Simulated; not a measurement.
# C₃H₄F₄O: one molecule under many settings, part 2 of 2

Gaussian basis; the settings change from run to run.

## 6. BHLYP/ANO-RCC-VTZP

Options: charge -1, multiplicity 2, restricted open-shell orbitals, D3(BJ) with three-body dispersion.

Contents of in.yaml:

```yaml
crystal:
  periodic: [false, false, false]
  atoms:
    - {symbol: O, position_ang: [0.219775, 1.743393, -0.682621]}
    - {symbol: C, position_ang: [0.950085, 0.567733, -0.464877]}
    - {symbol: C, position_ang: [0.229889, -0.361342, 0.491361]}
    - {symbol: F, position_ang: [0.993913, -1.447053, 0.725651]}
    - {symbol: F, position_ang: [0.046895, 0.281305, 1.678675]}
    - {symbol: C, position_ang: [-1.151019, -0.804376, 0.004653]}
    - {symbol: F, position_ang: [-1.007236, -1.468263, -1.162841]}
    - {symbol: F, position_ang: [-1.703845, -1.639126, 0.902309]}
    - {symbol: H, position_ang: [0.219151, 2.256348, 0.130705]}
    - {symbol: H, position_ang: [1.947371, 0.752838, -0.047815]}
    - {symbol: H, position_ang: [1.064209, 0.064335, -1.425403]}
    - {symbol: H, position_ang: [-1.809189, 0.054207, -0.149808]}
basis:
  gaussian: {orbitals: ANO-RCC-VTZP}
total_charge: -1
magnetization: {spin_polarized: false, initial_magnetization: 1}
hamiltonian: {xc: {name: BHLYP}, dispersion: d3bjatm}
output: {forces: true}
```

On the command line:

```sh
> dft run in.yaml --threads 2 --pin off --events-out ev --progress --plain --max-ram 22528MiB --backend cuda --devices 0, --max-vram 18GiB
```

What it wrote, shortened:

```text
Functional definition: BHLYP
  name "BHLYP"
  cite "Becke, J. Chem. Phys. 98, 1372 (1993) doi:10.1063/1.464304"
  cite "Becke, Phys. Rev. A 38, 3098 (1988) doi:10.1103/PhysRevA.38.3098"
  cite "Lee, Yang & Parr, Phys. Rev. B 37, 785 (1988) doi:10.1103/PhysRevB.37.785"
[...]
2272 factors; their error is unknown
[...]
mean field -16102.57094837 eV, -591.7585676380 hartree, gradient 8.2e-6 eV, S^2 0.750000; 8 other end points of the search recorded, 0 dependent functions left out
[...]
reference -16102.57112854 eV, -591.7585742591 hartree; 34, 33 occupied and 262, 263 virtual orbitals, 2272 factors
Total energy: -16102.85450075 eV, -591.7689879958 hartree
Relativity: scalar
Atom 0 at     0.219775     1.743393    -0.682621 Å, force     0.264493    -0.809826    -0.006701 eV/Å
Atom 1 at     0.950085     0.567733    -0.464877 Å, force     0.012368     0.239914    -0.225968 eV/Å
Atom 2 at     0.229889    -0.361342     0.491361 Å, force    -0.129335     0.651018     0.225280 eV/Å
Atom 3 at     0.993913    -1.447053     0.725651 Å, force    -0.113180    -0.030944     0.037364 eV/Å
Atom 4 at     0.046895     0.281305     1.678675 Å, force     0.041587    -0.627151    -0.482265 eV/Å
Atom 5 at    -1.151019    -0.804376     0.004653 Å, force     0.039794     0.486723     0.027578 eV/Å
Atom 6 at    -1.007236    -1.468263    -1.162841 Å, force    -0.100272    -0.068652     0.252731 eV/Å
Atom 7 at    -1.703845    -1.639126     0.902309 Å, force     0.036079    -0.058924    -0.201694 eV/Å
Atom 8 at     0.219151     2.256348     0.130705 Å, force     0.025492     0.456652     0.074598 eV/Å
Atom 9 at     1.947371     0.752838    -0.047815 Å, force    -0.362889    -0.025545    -0.095054 eV/Å
Atom 10 at     1.064209     0.064335    -1.425403 Å, force    -0.029089     0.125636     0.305023 eV/Å
Atom 11 at    -1.809189     0.054207    -0.149808 Å, force     0.314951    -0.338903     0.089107 eV/Å
Dipole moment:    -0.301947    -2.125683    -0.200383 e Å
```

Wall time 24 s (1 × H100 (card shared with other runs) with 2 threads of AMD EPYC 7R13, shared host); peak host memory 1.3 GiB.

Largest force 0.852 eV/Å.

## 7. wPBEh/def2-mTZVPP

Set apart from the defaults: multiplicity 3.

Changes to in.yaml since step 6:

```diff
@@ -16,6 +16,4 @@
 basis:
-  gaussian: {orbitals: ANO-RCC-VTZP}
-total_charge: -1
-magnetization: {spin_polarized: false, initial_magnetization: 1}
-hamiltonian: {xc: {name: BHLYP}, dispersion: d3bjatm}
-output: {forces: true}
+  gaussian: {orbitals: def2-mTZVPP}
+magnetization: {spin_polarized: true, initial_magnetization: 2}
+hamiltonian: {xc: {name: wPBEh}}
```

On the command line:

```sh
> dft run in.yaml --threads 2 --pin off --events-out ev --progress --plain --max-ram 22528MiB --backend cpu
```

What it wrote, shortened:

```text
Functional definition: wPBEh
  name "wPBEh"
  cite "Heyd, Scuseria & Ernzerhof, J. Chem. Phys. 118, 8207 (2003) doi:10.1063/1.1564060"
  cite "Krukau, Vydrov, Izmaylov & Scuseria, J. Chem. Phys. 125, 224106 (2006) doi:10.1063/1.2404663"
  cite "Heyd & Scuseria, J. Chem. Phys. 120, 7274 (2004) doi:10.1063/1.1668634"
  cite "Ernzerhof & Perdew, J. Chem. Phys. 109, 3313 (1998) doi:10.1063/1.476928"
  cite "Perdew, Burke & Ernzerhof, Phys. Rev. Lett. 77, 3865 (1996) doi:10.1103/PhysRevLett.77.3865"
  parent pbe
[...]
1587 factors; their error is unknown
113 factors; integrals over basis functions are off by at most 2.1e-7 eV
[...]
mean field -16074.70570287 eV, -590.7345387538 hartree, gradient 4.6e-5 eV, S^2 2.004756; 2 other end points of the search recorded, 0 dependent functions left out
reference -16074.70573287 eV, -590.7345398561 hartree; 34, 32 occupied and 163, 165 virtual orbitals, 1587 factors
Total energy: -16074.70573287 eV, -590.7345398561 hartree
```

Wall time 19 s (2 threads of AMD EPYC 7R13, shared host); peak memory 0.91 GiB.

⟨S²⟩ 2.005.

## 8. BLYP/aug-cc-pVTZ

Set apart from the defaults: atoms shaken by 0.08 Å.

Contents of in.yaml:

```yaml
crystal:
  periodic: [false, false, false]
  atoms:
    - {symbol: O, position_ang: [0.112232, 1.790002, -0.537524]}
    - {symbol: C, position_ang: [0.961561, 0.377664, -0.432223]}
    - {symbol: C, position_ang: [0.045258, -0.331465, 0.523750]}
    - {symbol: F, position_ang: [1.145496, -1.509472, 0.723405]}
    - {symbol: F, position_ang: [-0.050824, 0.214659, 1.643454]}
    - {symbol: C, position_ang: [-1.097109, -0.888223, -0.002510]}
    - {symbol: F, position_ang: [-1.008219, -1.417043, -1.085544]}
    - {symbol: F, position_ang: [-1.616301, -1.667715, 0.823423]}
    - {symbol: H, position_ang: [0.191398, 2.213874, 0.066531]}
    - {symbol: H, position_ang: [1.999483, 0.773147, -0.131608]}
    - {symbol: H, position_ang: [1.063754, 0.109582, -1.366954]}
    - {symbol: H, position_ang: [-1.799483, -0.028372, -0.286933]}
basis:
  gaussian: {orbitals: aug-cc-pVTZ}
hamiltonian: {xc: {name: BLYP}}
```

On the command line:

```sh
> dft run in.yaml --threads 2 --pin off --events-out ev --progress --plain --max-ram 22528MiB --backend cuda --devices 0, --max-vram 18GiB
```

What it wrote:

```text
Functional definition: BLYP
  name "BLYP"
  cite "Becke, Phys. Rev. A 38, 3098 (1988) doi:10.1103/PhysRevA.38.3098"
  cite "Lee, Yang & Parr, Phys. Rev. B 37, 785 (1988) doi:10.1103/PhysRevB.37.785"
  parameter beta = 0.0042
  parameter a = 0.04918
  parameter b = 0.132
  parameter c = 0.2533
  parameter d = 0.349
  exchange = b88_x(beta = beta)
  correlation = lyp_c(a = a, b = b, c = c, d = d)
1890 factors; their error is unknown
mean field evaluation 1: about -16076.8074 eV, gradient 8.5e1 eV
mean field evaluation 2: about -15991.0731 eV, gradient 1.8e2 eV
mean field evaluation 4: about -16087.9072 eV, gradient 2.0e1 eV
mean field evaluation 8: about -16088.6751 eV, gradient 6.0e-1 eV
mean field evaluation 16: about -16088.6168 eV, gradient 3.3e-3 eV
mean field -16088.61681982 eV, -591.2457628722 hartree, gradient 1.5e-5 eV, S^2 0.000000; 0 other end points of the search recorded, 0 dependent functions left out
reference -16088.61722443 eV, -591.2457777414 hartree; 33, 33 occupied and 427, 427 virtual orbitals, 1890 factors
Total energy: -16088.61722443 eV, -591.2457777414 hartree
```

It took 3.7 s on 1 × H100 (card shared with other runs) with 2 threads of AMD EPYC 7R13, shared host; peak host memory 0.96 GiB.

## 9. HSE06/aug-cc-pVTZ

This run has coordinates scaled by 1.05, D3(BJ) with three-body dispersion.

Contents of in.yaml:

```yaml
crystal:
  periodic: [false, false, false]
  atoms:
    - {symbol: O, position_ang: [0.230764, 1.830563, -0.716753]}
    - {symbol: C, position_ang: [0.997589, 0.596120, -0.488120]}
    - {symbol: C, position_ang: [0.241384, -0.379409, 0.515929]}
    - {symbol: F, position_ang: [1.043609, -1.519406, 0.761934]}
    - {symbol: F, position_ang: [0.049240, 0.295370, 1.762608]}
    - {symbol: C, position_ang: [-1.208570, -0.844595, 0.004885]}
    - {symbol: F, position_ang: [-1.057597, -1.541676, -1.220983]}
    - {symbol: F, position_ang: [-1.789037, -1.721082, 0.947425]}
    - {symbol: H, position_ang: [0.230109, 2.369166, 0.137240]}
    - {symbol: H, position_ang: [2.044739, 0.790479, -0.050206]}
    - {symbol: H, position_ang: [1.117419, 0.067552, -1.496673]}
    - {symbol: H, position_ang: [-1.899648, 0.056917, -0.157298]}
basis:
  gaussian: {orbitals: aug-cc-pVTZ}
hamiltonian: {xc: {name: HSE06}, dispersion: d3bjatm}
output: {forces: true}
```

The command is unchanged.

What it wrote, shortened:

```text
Functional definition: HSE06
  name "HSE06"
  cite "Heyd, Scuseria & Ernzerhof, J. Chem. Phys. 118, 8207 (2003) doi:10.1063/1.1564060"
  cite "Krukau, Vydrov, Izmaylov & Scuseria, J. Chem. Phys. 125, 224106 (2006) doi:10.1063/1.2404663"
  cite "Heyd & Scuseria, J. Chem. Phys. 120, 7274 (2004) doi:10.1063/1.1668634"
  cite "Ernzerhof & Perdew, J. Chem. Phys. 109, 3313 (1998) doi:10.1063/1.476928"
  cite "Perdew, Burke & Ernzerhof, Phys. Rev. Lett. 77, 3865 (1996) doi:10.1103/PhysRevLett.77.3865"
  parent pbe
[...]
  # The whole range is PBE's own exchange, as in plane waves. The composition of these papers is wPBEh.
[...]
1910 factors; their error is unknown
154 factors; integrals over basis functions are off by at most 8.5e-7 eV
[...]
Atom 2 at     0.241384    -0.379409     0.515929 Å, force     0.176899    -0.266420     0.480881 eV/Å
Atom 3 at     1.043609    -1.519406     0.761934 Å, force    -1.491161     2.179235    -0.395432 eV/Å
Atom 4 at     0.049240     0.295370     1.762608 Å, force     0.347601    -1.267485    -2.227513 eV/Å
Atom 5 at    -1.208570    -0.844595     0.004885 Å, force    -0.060078    -0.658428     0.078827 eV/Å
Atom 6 at    -1.057597    -1.541676    -1.220983 Å, force    -0.234050     1.227517     2.319393 eV/Å
Atom 7 at    -1.789037    -1.721082     0.947425 Å, force     1.132266     1.584791    -1.843098 eV/Å
Atom 8 at     0.230109     2.369166     0.137240 Å, force     0.114260    -1.286521    -1.719832 eV/Å
Atom 9 at     2.044739     0.790479    -0.050206 Å, force    -1.566566    -0.220146    -0.580563 eV/Å
Atom 10 at     1.117419     0.067552    -1.496673 Å, force    -0.305241     0.813013     1.456498 eV/Å
Atom 11 at    -1.899648     0.056917    -0.157298 Å, force     1.004279    -1.429071     0.218084 eV/Å
Dipole moment:     0.163870     0.508711    -0.075009 e Å
```

Wall time 4.9 s (1 × H100 (card shared with other runs) with 2 threads of AMD EPYC 7R13, shared host); peak host memory 1.1 GiB.

Largest force 2.682 eV/Å, dipole 2.59 D.

## 10. BHLYP/STO-3G

Contents of in.yaml:

```yaml
crystal:
  periodic: [false, false, false]
  atoms:
    - {symbol: O, position_ang: [0.219775, 1.743393, -0.682621]}
    - {symbol: C, position_ang: [0.950085, 0.567733, -0.464877]}
    - {symbol: C, position_ang: [0.229889, -0.361342, 0.491361]}
    - {symbol: F, position_ang: [0.993913, -1.447053, 0.725651]}
    - {symbol: F, position_ang: [0.046895, 0.281305, 1.678675]}
    - {symbol: C, position_ang: [-1.151019, -0.804376, 0.004653]}
    - {symbol: F, position_ang: [-1.007236, -1.468263, -1.162841]}
    - {symbol: F, position_ang: [-1.703845, -1.639126, 0.902309]}
    - {symbol: H, position_ang: [0.219151, 2.256348, 0.130705]}
    - {symbol: H, position_ang: [1.947371, 0.752838, -0.047815]}
    - {symbol: H, position_ang: [1.064209, 0.064335, -1.425403]}
    - {symbol: H, position_ang: [-1.809189, 0.054207, -0.149808]}
basis:
  gaussian: {orbitals: STO-3G}
hamiltonian: {xc: {name: BHLYP}}
```

On the command line:

```sh
> dft run in.yaml --threads 2 --pin off --events-out ev --progress --plain --max-ram 22528MiB --backend cpu
```

What it wrote:

```text
Functional definition: BHLYP
  name "BHLYP"
  cite "Becke, J. Chem. Phys. 98, 1372 (1993) doi:10.1063/1.464304"
  cite "Becke, Phys. Rev. A 38, 3098 (1988) doi:10.1103/PhysRevA.38.3098"
  cite "Lee, Yang & Parr, Phys. Rev. B 37, 785 (1988) doi:10.1103/PhysRevB.37.785"
  parameter a = 0.5
  exchange = (1 - a)*b88_x + a*exact_x
  correlation = lyp_c
654 factors; integrals over basis functions are off by at most 3.5e-5 eV
mean field evaluation 1: about -15853.6843 eV, gradient 4.2e1 eV
mean field evaluation 2: about -15856.3468 eV, gradient 3.3e1 eV
mean field evaluation 4: about -15859.1289 eV, gradient 5.0e-1 eV
mean field evaluation 8: about -15859.3426 eV, gradient 2.0e-2 eV
mean field -15859.34255314 eV, -582.8200889794 hartree, gradient 1.8e-5 eV, S^2 0.000000; 0 other end points of the search recorded, 0 dependent functions left out
reference -15859.34266399 eV, -582.8200930529 hartree; 33, 33 occupied and 11, 11 virtual orbitals, 654 factors
Total energy: -15859.34266399 eV, -582.8200930529 hartree
```

Wall time 1.3 s (2 threads of AMD EPYC 7R13, shared host); peak memory 0.53 GiB.

## 11. All runs side by side

```csv
level,charge,multiplicity,geometry,functions,energy (eV),time
wB97M-V/cc-pVTZ-DK,0,1,relaxed,296,-16104.327,5.5 s
B2GP-PLYP/cc-pVTZ-DK,0,1,relaxed,296,-16096.482,6 s
RPBE/def2-mTZVPP,0,1,scaled,197,-16096.105,4 s
r2SCAN0/ANO-RCC-VTZP,0,1,relaxed,296,-16101.095,11 s
BHLYP/ANO-RCC-VTZP,-1,2,relaxed,296,-16102.855,24 s
wPBEh/def2-mTZVPP,0,3,relaxed,197,-16074.706,19 s
BLYP/aug-cc-pVTZ,0,1,shaken,460,-16088.617,3.7 s
HSE06/aug-cc-pVTZ,0,1,scaled,460,-16079.443,4.9 s
BHLYP/STO-3G,0,1,relaxed,44,-15859.343,1.3 s
```

## 12. What came out

What follows sums up all 2 parts.

```
                                         quantity                     value
                                             runs                         9
                                         quickest       BHLYP/STO-3G, 1.3 s
                                          slowest  BHLYP/ANO-RCC-VTZP, 24 s
spread of total energies, same state and geometry                  245.0 eV
                  dipole, same state and geometry            2.25 to 2.34 D
```

**Reading.** BHLYP/ANO-RCC-VTZP took 19 times as long as BHLYP/STO-3G. The jobs differ in tasks and options as well as level. The totals spread over 245 eV; they can't be compared across methods or bases. At the PBE0-D4/def2-TZVP geometry and in the same state, runs without warnings or point charges leave forces up to 0.41 eV/Å (B2GP-PLYP/cc-pVTZ-DK), against 2.7 eV/Å where the atoms were moved.
